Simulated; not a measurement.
**BaTiO3: symmetry broken, then relaxed**

Aim: for BaTiO3, relax the cell and disturb the structure and relax it again.

Computed with an electronic-structure code (DFT r2SCAN, scalar-relativistic, plane waves, PAW, unless a step's input says otherwise).

**Experimental background.**

From “X-ray diffractometry for the structure determination of a submicrometre single powder grain”, 2009, pmc:2678016, for a bulk crystal of BaTiO3 at 300 K: lattice constant a 3.9905 ± 0.0013 Å.

The runs below are set against these values where they give the same quantity.

## (1) The system as given

It takes space group P4mm (No. 99, tetragonal). Conventional cell: a = 4.000 Å, b = 4.000 Å, c = 4.018 Å, α = 90.00°, β = 90.00°, γ = 90.00°. Ba (site symmetry 4mm) is surrounded by 12 O at 2.79 to 2.88 Å. Ti (site symmetry 4mm) is surrounded by 6 O at 1.87 to 2.15 Å. O (site symmetry 4mm) is surrounded by 2 Ti at 1.87 to 2.15 Å. O (site symmetry 2mm) has 2 Ti at 2.00 Å and 4 Ba at 2.79 to 2.88 Å as nearest neighbours.

Structure file:

```
CELL_PARAMETERS angstrom
3.99980 0.00000 0.00000
0.00000 3.99980 0.00000
0.00000 0.00000 4.01800
ATOMIC_POSITIONS crystal
Ba 0.00000 0.00000 0.00000
Ti 0.50000 0.50000 0.48200
O 0.50000 0.50000 0.01600
O 0.50000 0.00000 0.51500
O 0.00000 0.50000 0.51500
```

The structure comes from the Crystallography Open Database.

## (2) Quick check of gap, pressure and forces

input.yaml

```yaml
crystal:
  lattice:
    - [3.9998, 0.0, 0.0]
    - [0.0, 3.9998, 0.0]
    - [0.0, 0.0, 4.018]
  atoms:
    - { symbol: Ba, position: [0.0, 0.0, 0.0] }
    - { symbol: Ti, position: [0.5, 0.5, 0.482], spin: 1.0 }
    - { symbol: O, position: [0.5, 0.5, 0.016] }
    - { symbol: O, position: [0.5, 0.0, 0.515] }
    - { symbol: O, position: [0.0, 0.5, 0.515] }
basis:
  ecutwfc: 500
kpoints:
  mp_grid: { grid: [4, 4, 4] }
hamiltonian:
  xc: r2scan
scf:
  occupations: { method: gaussian, width: 0.1 }
  lower_state_search: "off"
output:
  forces: true
  stress: true
  eigenvalues: true
  populations: true
magnetization:
  spin_polarized: true
```

Started as:

```sh
> dft run input.yaml --threads 1 --pin off --max-ram 2560MiB --backend cpu --events-out ev --progress --plain --runs-dir out
```

Log, cut to the lines that bear on the results:

```text
Warning: RAYON_NUM_THREADS=1 ignored (pool sized by the plan → 1); use --threads N
[...]
Pseudopotentials: kind: paw
Pseudopotential: Ba, paw, valence charge 10, recommended cutoff 500 eV (meta_gga), Ba.paw
Pseudopotential: Ti, paw, valence charge 12, recommended cutoff 500 eV (meta_gga), Ti.paw
Pseudopotential: O, paw, valence charge 6, recommended cutoff 500 eV (meta_gga), O.paw
Functional definition: r2SCAN
[...]
Crystal: 5 atoms, lattice volume = 64.282 Å³
Basis set: ecut = 500 eV, 1647 PW (Γ), exchange–correlation on 120×120×120 points (64 copies of the dense FFT grid, shifted against one another)
Bands: 26, of which v1, the nominal top of the filled ones, is band 20 counted from 1 (19 counted from 0)
Symmetry: 8 space group operations
Space group: P4mm (ITA 99), of the structure as read, at distance tolerance 4.0e-5 Å
[...]
WARN: the starting moments were not kept: the SCF closed with an absolute magnetisation of 2.0e-6 μB, where they sum to 1 μB in size (1 site). That is at most 0.1 of that sum. Measured as dr2_m measures the in/out step, that magnetisation stands 1.1e-12 eV from none, at or under the [...]
E sigma→0 (E₀):  -10183.798991 eV
Fermi energy:    11.103112 eV
[...]
--- Forces (eV/Å), atoms counted from 1 ---
  atom   1  Ba    -0.00000000     0.00000000    -0.09428375
  atom   2  Ti     0.00000000     0.00000000    -0.05221717
  atom   3  O      0.00000000     0.00000000     0.47398320
  atom   4  O     -0.00000000    -0.00000000    -0.16380912
  atom   5  O     -0.00000000    -0.00000000    -0.16380912
[...]
--- Stress (GPa, compression-positive) ---
       -1.038153       0.000000       0.000000
        0.000000      -1.038153       0.000000
        0.000000       0.000000       0.492017
  P = ⅓ Tr σ = -0.5281 GPa (-5.281 kbar)
--- Band table (eV; the first three rows and the last of 36) ---
[... band rows left out ...]
[...]
--- Löwdin populations: 5 sites ---
  site symbol       q [e]    m [muB]
     0     Ba      8.2161    -0.0000
     1     Ti     10.6932     0.0000
     2      O      6.8953    -0.0000
     3      O      6.9272     0.0000
     4      O      6.9272     0.0000
  spilling = 0.008527 (of n_electrons = 40.000000)
```


Per atom:

| atom | Löwdin electrons |
| --- | --- |
| Ba1 | 8.22 |
| Ti2 | 10.69 |
| O3 | 6.90 |
| O4 | 6.93 |
| O5 | 6.93 |

The Löwdin counts miss 0.34 of the 40 electrons, which the atomic orbitals do not span, so they are no charges.

From the probe: pressure -0.5 GPa, largest force 0.47 eV/Å, gap on this mesh 2.18 eV. The gap decides the next run's mesh: 8×8×8 points and a smearing of 0.02 eV.

(Part 1 of 3 ends here.)

Time and hardware: of two of the runs behind this (r2SCAN single point; inputs of 5 atoms), the shorter took 14 s of wall time and the longer 69 s, on one thread of Intel Xeon Platinum 8259CL (Skylake/Cascade Lake). The hosts were shared, so the times are rough. The program was a development build.
